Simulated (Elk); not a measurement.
Wanted: the native input for an Elk 11.2.3 (patched build) run.

- Task: single point
- Functional: PBE
- Potentials or basis: APW+lo
- rgkmax: 8
- k mesh: 8 × 8 × 7
- Occupations: fermi-dirac, width 0.05 eV
- Spin: no spin polarisation
- tasks: [0]
- Muffin-tin radii: Nb 2.5, Te 2.5 bohr
- gmaxvr: 14
- lmaxapw: 10
- lmaxo: 10
- nrmtscf: 1.5
- nempty: 8
- epspot: 1e-06
- epsengy: 1e-05
- maxscl: 120
- tforce: yes

Crystal: NbTe.

```
Te Nb
1.0
     3.70297    0.00000    0.00000
    -1.85149    3.20687    0.00000
     0.00000    0.00000    3.69421
Te Nb
1 1
Direct
  0.66667 0.33333 0.00000
  0.00000 0.00000 0.50000
```

The cell comes from a database or a generator and needn't be the stable form of this composition.

One way to write it, as run:

elk.in

```
tasks
  0

xctype
  20

rgkmax
  8.0

gmaxvr
  14.0

lmaxapw
  10

lmaxo
  10

nrmtscf
  1.5

nempty
  8

epspot
  1e-06

epsengy
  1e-05

maxscl
  120

stype
  3

swidth
  0.001837466

tforce
  .true.

sppath
  './'

avec
  6.99760743718 0.00000000000 0.00000000000
  -3.49880371859 6.06010580639 0.00000000000
  0.00000000000 0.00000000000 6.98104703658

atoms
  2
  'Te.in'
  1
  0.6666666667 0.3333333333 0.0000000000   0.000 0.000 0.000
  'Nb.in'
  1
  0.0000000000 0.0000000000 0.5000000000   0.000 0.000 0.000

ngridk
  8 8 7
```

Te.in

```
 'Te'                                       : spsymb
 'tellurium'                                : spname
  -52.0000                                  : spzn
   232600.5708                              : spmass
  0.277350E-06    2.5000    40.9670    600    : rminsp, rmt, rmaxsp, nrmt
  17                                        : nstsp
   1   0   1   2.00000  T                   : nsp, lsp, ksp, occsp, spcore
   2   0   1   2.00000  T
   2   1   1   2.00000  T
   2   1   2   4.00000  T
   3   0   1   2.00000  T
   3   1   1   2.00000  T
   3   1   2   4.00000  T
   3   2   2   4.00000  T
   3   2   3   6.00000  T
   4   0   1   2.00000  T
   4   1   1   2.00000  T
   4   1   2   4.00000  T
   4   2   2   4.00000  F
   4   2   3   6.00000  F
   5   0   1   2.00000  F
   5   1   1   2.00000  F
   5   1   2   2.00000  F
   1                                        : apword
    0.1500   0  F                           : apwe0, apwdm, apwve
   0                                        : nlx
   5                                        : nlorb
   0   2                                    : lorbl, lorbord
    0.1500   0  F                           : lorbe0, lorbdm, lorbve
    0.1500   1  F
   1   2                                    : lorbl, lorbord
    0.1500   0  F                           : lorbe0, lorbdm, lorbve
    0.1500   1  F
   2   2                                    : lorbl, lorbord
    0.1500   0  F                           : lorbe0, lorbdm, lorbve
    0.1500   1  F
   2   2                                    : lorbl, lorbord
    0.1500   0  F                           : lorbe0, lorbdm, lorbve
   -1.5022   0  T
   0   2                                    : lorbl, lorbord
    0.1500   0  F                           : lorbe0, lorbdm, lorbve
   -0.5594   0  T
```

Nb.in

```
 'Nb'                                       : spsymb
 'niobium'                                  : spname
  -41.0000                                  : spzn
   169357.9704                              : spmass
  0.312348E-06    2.5000    48.5558    600    : rminsp, rmt, rmaxsp, nrmt
  15                                        : nstsp
   1   0   1   2.00000  T                   : nsp, lsp, ksp, occsp, spcore
   2   0   1   2.00000  T
   2   1   1   2.00000  T
   2   1   2   4.00000  T
   3   0   1   2.00000  T
   3   1   1   2.00000  T
   3   1   2   4.00000  T
   3   2   2   4.00000  T
   3   2   3   6.00000  T
   4   0   1   2.00000  F
   4   1   1   2.00000  F
   4   1   2   4.00000  F
   4   2   2   3.00000  F
   4   2   3   1.00000  F
   5   0   1   1.00000  F
   1                                        : apword
    0.1500   0  F                           : apwe0, apwdm, apwve
   0                                        : nlx
   6                                        : nlorb
   0   2                                    : lorbl, lorbord
    0.1500   0  F                           : lorbe0, lorbdm, lorbve
    0.1500   1  F
   1   2                                    : lorbl, lorbord
    0.1500   0  F                           : lorbe0, lorbdm, lorbve
    0.1500   1  F
   2   2                                    : lorbl, lorbord
    0.1500   0  F                           : lorbe0, lorbdm, lorbve
    0.1500   1  F
   0   2                                    : lorbl, lorbord
    0.1500   0  F                           : lorbe0, lorbdm, lorbve
   -2.1446   0  T
   1   2                                    : lorbl, lorbord
    0.1500   0  F                           : lorbe0, lorbdm, lorbve
   -1.2440   0  T
   2   2                                    : lorbl, lorbord
    0.1500   0  F                           : lorbe0, lorbdm, lorbve
   -0.1141   0  T
```

Potentials or basis: APW+lo.

Command:

```console
$ OMP_NUM_THREADS=2 elk
```

It gave:

* Band gap on the k mesh: none (metal or under the smearing width)
* Density of states at the Fermi level: 1.39 states/eV per cell

Caveat: some core charge leaks from the spheres.

Wall time 78 s on 2 threads of Arm Neoverse N1, with other jobs on the host, peak memory 0.13 GiB.
